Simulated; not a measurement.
# SiGeH4 (triplet): wave-function methods side by side at distance Ge1–H5 along a hydrogen transfer = 1.534 Å, cc-pVDZ, part 2 of 2

Gaussian basis; cc-pVDZ, core rule «outside noble gas», up to 19 orbitals frozen.

### Step 9. CASSCF and MRCISD+Q, 4 electrons in 4 orbitals

The input, in.yaml:

```yaml
crystal:
  periodic: [false, false, false]
  atoms:
    - {symbol: Ge, position_ang: [-0.915028, 0.000000, 0.000000]}
    - {symbol: H, position_ang: [-1.426478, 1.446599, 0.000000]}
    - {symbol: H, position_ang: [-1.426478, -0.723300, 1.252792]}
    - {symbol: H, position_ang: [-1.426478, -0.723299, -1.252792]}
    - {symbol: H, position_ang: [0.619322, 0.000000, 0.000000]}
    - {symbol: Si, position_ang: [2.497972, 0.000000, 0.000000]}
basis:
  gaussian: {orbitals: cc-pVDZ}
magnetization: {spin_polarized: false, initial_magnetization: 2}
correlation: {method: fic_mrcisd_q, electrons: outside_noble_gas, active_space: {window: {electrons: 4, orbitals: 4}}}
```

On the command line:

```
$ dft run in.yaml --threads 1 --pin off --events-out ev --progress --plain --max-ram 2393MiB
```

Output:

```text
Functional definition: HF
  name "HF"
  cite "Fock, Z. Phys. 61, 126 (1930) doi:10.1007/BF01340294"
  parent pbe
  exchange = exact_x
  correlation = 0
684 factors; integrals over basis functions are off by at most 1.6e-3 eV
mean field evaluation 1: about -64394.3907 eV, gradient 1.1e1 eV
mean field evaluation 2: about -64394.3940 eV, gradient 1.1e1 eV
mean field evaluation 4: about -64395.3091 eV, gradient 7.8e-1 eV
mean field evaluation 8: about -64395.3129 eV, gradient 1.1e-4 eV
mean field evaluation 16: about -64394.2287 eV, gradient 2.9e-5 eV
mean field evaluation 32: about -64394.3220 eV, gradient 6.8e-1 eV
mean field -64395.31286770 eV, -2366.4840991771 hartree, gradient 5.3e-7 eV, S^2 2.000000; 6 other end points of the search recorded, 0 dependent functions left out
reference -64395.31286770 eV, -2366.4840991771 hartree; 26, 24 occupied and 39, 41 virtual orbitals, 684 factors
state -64395.69713029 eV, -2366.4982205669 hartree
contracted CI cycle   1: correlation 0.00000000 eV, 0.0000000000 hartree, residual 1.64e1 eV
contracted CI cycle   2: correlation -4.93762502 eV, -0.1814543727 hartree, residual 2.37e0 eV
contracted CI cycle   3: correlation -5.05527888 eV, -0.1857780721 hartree, residual 6.17e-1 eV
contracted CI cycle   4: correlation -5.06312420 eV, -0.1860663823 hartree, residual 1.71e-1 eV
contracted CI cycle   5: correlation -5.06374116 eV, -0.1860890552 hartree, residual 4.86e-2 eV
contracted CI cycle   6: correlation -5.06379044 eV, -0.1860908663 hartree, residual 1.70e-2 eV
contracted CI cycle   7: correlation -5.06379711 eV, -0.1860911115 hartree, residual 6.49e-3 eV
contracted CI cycle   8: correlation -5.06379805 eV, -0.1860911460 hartree, residual 2.25e-3 eV
contracted CI cycle   9: correlation -5.06379816 eV, -0.1860911500 hartree, residual 7.91e-4 eV
state -64395.69713029 eV, -2366.4982205669 hartree; corrected -64401.35759671 eV, -2366.7062388710 hartree
state -64395.67993699 eV, -2366.4975887250 hartree
contracted CI cycle   1: correlation 0.00000000 eV, 0.0000000000 hartree, residual 1.66e1 eV
contracted CI cycle   2: correlation -4.92979616 eV, -0.1811666673 hartree, residual 2.37e0 eV
contracted CI cycle   3: correlation -5.04473268 eV, -0.1853905065 hartree, residual 5.80e-1 eV
contracted CI cycle   4: correlation -5.05137281 eV, -0.1856345270 hartree, residual 1.57e-1 eV
contracted CI cycle   5: correlation -5.05193643 eV, -0.1856552396 hartree, residual 5.01e-2 eV
contracted CI cycle   6: correlation -5.05199823 eV, -0.1856575106 hartree, residual 1.57e-2 eV
contracted CI cycle   7: correlation -5.05200364 eV, -0.1856577093 hartree, residual 4.78e-3 eV
contracted CI cycle   8: correlation -5.05200412 eV, -0.1856577270 hartree, residual 1.43e-3 eV
state -64395.67993699 eV, -2366.4975887250 hartree; corrected -64401.30087791 eV, -2366.7041544934 hartree
state -64395.69713029 eV, -2366.4982205669 hartree; corrected -64401.35759671 eV, -2366.7062388710 hartree
state -64395.65981927 eV, -2366.4968494122 hartree
contracted CI cycle   1: correlation 0.00000000 eV, 0.0000000000 hartree, residual 1.64e1 eV
contracted CI cycle   2: correlation -4.94174716 eV, -0.1816058584 hartree, residual 2.54e0 eV
contracted CI cycle   3: correlation -5.07608640 eV, -0.1865427346 hartree, residual 7.52e-1 eV
contracted CI cycle   4: correlation -5.08805913 eV, -0.1869827242 hartree, residual 2.65e-1 eV
contracted CI cycle   5: correlation -5.08965786 eV, -0.1870414764 hartree, residual 9.99e-2 eV
contracted CI cycle   6: correlation -5.08990582 eV, -0.1870505889 hartree, residual 4.08e-2 eV
contracted CI cycle   7: correlation -5.08994432 eV, -0.1870520037 hartree, residual 1.48e-2 eV
contracted CI cycle   8: correlation -5.08994902 eV, -0.1870521764 hartree, residual 4.84e-3 eV
contracted CI cycle   9: correlation -5.08994952 eV, -0.1870521946 hartree, residual 1.73e-3 eV
state -64395.65981927 eV, -2366.4968494122 hartree; corrected -64401.35652594 eV, -2366.7061995212 hartree
state -64395.69713029 eV, -2366.4982205669 hartree; corrected -64401.35759671 eV, -2366.7062388710 hartree
2 active orbitals were swapped for others, from the solution at -64395.65981585 eV, -2366.4968492864 hartree to that at -64395.67991277 eV, -2366.4975878348 hartree; typed "places" are swapped only where nearly empty or full, and so, without "given_window_search", are "orbital_numbers", "shells" and a window whose orbitals a file names under [Active]
2 active orbitals were swapped for others, from the solution at -64395.67991277 eV, -2366.4975878348 hartree to that at -64395.69712373 eV, -2366.4982203257 hartree; typed "places" are swapped only where nearly empty or full, and so, without "given_window_search", are "orbital_numbers", "shells" and a window whose orbitals a file names under [Active]
Total energy: -64401.35759671 eV, -2366.7062388710 hartree
```

Wall time 4.1 s (1 thread of AMD EPYC 9R05, shared host).

From the report: 36 determinants; active occupations 1.98, 1.00, 1.00, 0.02.

### Step 10. CASSCF and NEVPT2, 4 electrons in 4 orbitals

Changes to in.yaml since step 9:

```diff
@@ -12,2 +12,2 @@
 magnetization: {spin_polarized: false, initial_magnetization: 2}
-correlation: {method: fic_mrcisd_q, electrons: outside_noble_gas, active_space: {window: {electrons: 4, orbitals: 4}}}
+correlation: {method: sc_nevpt2, electrons: outside_noble_gas, active_space: {window: {electrons: 4, orbitals: 4}}}
```

Same command.

Output:

```text
Functional definition: HF
  name "HF"
  cite "Fock, Z. Phys. 61, 126 (1930) doi:10.1007/BF01340294"
  parent pbe
  exchange = exact_x
  correlation = 0
684 factors; integrals over basis functions are off by at most 1.6e-3 eV
mean field evaluation 1: about -64394.3907 eV, gradient 1.1e1 eV
mean field evaluation 2: about -64394.3940 eV, gradient 1.1e1 eV
mean field evaluation 4: about -64395.3091 eV, gradient 7.8e-1 eV
mean field evaluation 8: about -64395.3129 eV, gradient 1.1e-4 eV
mean field evaluation 16: about -64394.2287 eV, gradient 2.9e-5 eV
mean field evaluation 32: about -64394.3220 eV, gradient 6.8e-1 eV
mean field -64395.31286770 eV, -2366.4840991771 hartree, gradient 5.3e-7 eV, S^2 2.000000; 6 other end points of the search recorded, 0 dependent functions left out
reference -64395.31286770 eV, -2366.4840991771 hartree; 26, 24 occupied and 39, 41 virtual orbitals, 684 factors
state -64395.69713029 eV, -2366.4982205669 hartree
state -64395.69713029 eV, -2366.4982205669 hartree; corrected -64399.96096998 eV, -2366.6549137852 hartree
state -64395.67993699 eV, -2366.4975887250 hartree
state -64395.67993699 eV, -2366.4975887250 hartree; corrected -64399.96385447 eV, -2366.6550197884 hartree
state -64395.67993699 eV, -2366.4975887250 hartree; corrected -64399.96385447 eV, -2366.6550197884 hartree
state -64395.65981927 eV, -2366.4968494122 hartree
state -64395.65981927 eV, -2366.4968494122 hartree; corrected -64399.88065665 eV, -2366.6519623251 hartree
state -64395.67993699 eV, -2366.4975887250 hartree; corrected -64399.96385447 eV, -2366.6550197884 hartree
2 active orbitals were swapped for others, from the solution at -64395.65981585 eV, -2366.4968492864 hartree to that at -64395.67991277 eV, -2366.4975878348 hartree; typed "places" are swapped only where nearly empty or full, and so, without "given_window_search", are "orbital_numbers", "shells" and a window whose orbitals a file names under [Active]
WARN: the results are in doubt because another end's mean lies 0.017 eV lower, and its corrected mean 0.003 eV higher
Total energy: -64399.96385447 eV, -2366.6550197884 hartree
In doubt: another end's mean lies 0.017 eV lower, and its corrected mean 0.003 eV higher
```

Wall time 3.7 s (1 thread of AMD EPYC 9R05, shared host).

From the report: 18 determinants; active occupations 1.96, 1.00, 1.00, 0.04. The program marks this result as in doubt; its last lines say why.

### Step 11. The ladder

The yardstick is UCCSDT(Q), where the cluster series has nearly closed. Rows without a time come out of other runs: HF, MP2 and CCSD of CCSD(T), CCSDT of CCSDT(Q), CASSCF and MRCISD of the multireference runs.

Differences are taken before rounding.

| method | energy from the lowest RHF (kJ/mol) | from UCCSDT(Q) (kJ/mol) | time |
| --- | --- | --- | --- |
| RHF | 0.0 | +584.0 |  |
| UHF | -12.0 | +572.0 |  |
| RMP2 | -445.9 | +138.1 |  |
| UMP2 | -445.2 | +138.9 |  |
| CISD | -518.8 | +65.3 | 3 s |
| RCCSD | -568.5 | +15.6 |  |
| UCCSD | -568.8 | +15.3 |  |
| RCCSD(T) | -580.6 | +3.4 | 2.6 s |
| UCCSD(T) | -580.7 | +3.4 | 2 s |
| BCCD(T) | -580.7 | +3.4 | 3 s |
| RCCSDT | -583.6 | +0.5 |  |
| UCCSDT | -583.6 | +0.4 |  |
| RCCSDT(Q) | -584.0 | 0.0 | 24 s |
| UCCSDT(Q) | -584.0 | 0 | 20 s |
| CASSCF pair | -37.1 | +547.0 |  |
| MRCISD pair | -525.7 | +58.4 |  |
| MRCISD+Q pair | -583.2 | +0.8 | 4.1 s |

Among the levels timed on like hardware and quicker than the yardstick, those that no quicker one beats, quickest first: UCCSD(T) (2 s, +3.4 kJ/mol); BCCD(T) (3 s, +3.4 kJ/mol); MRCISD+Q pair (4.1 s, +0.8 kJ/mol).

Not comparable, so not listed: CASSCF and NEVPT2, 4 electrons in 4 orbitals (they don't share determinant, frozen orbitals or solution with the rows shown, or repeat one).

### Step 12. Results

What follows sums up all 2 parts.

```
                         quantity                                                                  value
   UCCSDT(Q) below the RHF energy                                                             -6.0532 eV
              RMP2 from UCCSDT(Q)                                                          +138.1 kJ/mol
              UMP2 from UCCSDT(Q)                                                          +138.9 kJ/mol
             RCCSD from UCCSDT(Q)                                                           +15.6 kJ/mol
          RCCSD(T) from UCCSDT(Q)                                                            +3.4 kJ/mol
          UCCSD(T) from UCCSDT(Q)                                                            +3.4 kJ/mol
         RCCSDT(Q) from UCCSDT(Q)                                                             0.0 kJ/mol
     MRCISD+Q pair from UCCSDT(Q)                                                            +0.8 kJ/mol
levels within 1 kcal/mol (43 meV)  RCCSD(T), UCCSD(T), BCCD(T), RCCSDT, UCCSDT, RCCSDT(Q), MRCISD+Q pair
                    T1 diagnostic                                                                  0.017
```

**Reading.** RCCSD(T) lands +3.4 kJ/mol from the yardstick (0.6 % of the correlation energy). These misses are within one basis, not against nature; the frozen cores of restricted and unrestricted runs differ, which can shift their rows.

MRCISD+Q pair reaches 0.8 kJ/mol from the reference in 4.1 s, where UCCSDT(Q) took 20 s; the quickest level in the cost chart, UCCSD(T), takes 2 s and misses by 3.4 kJ/mol.
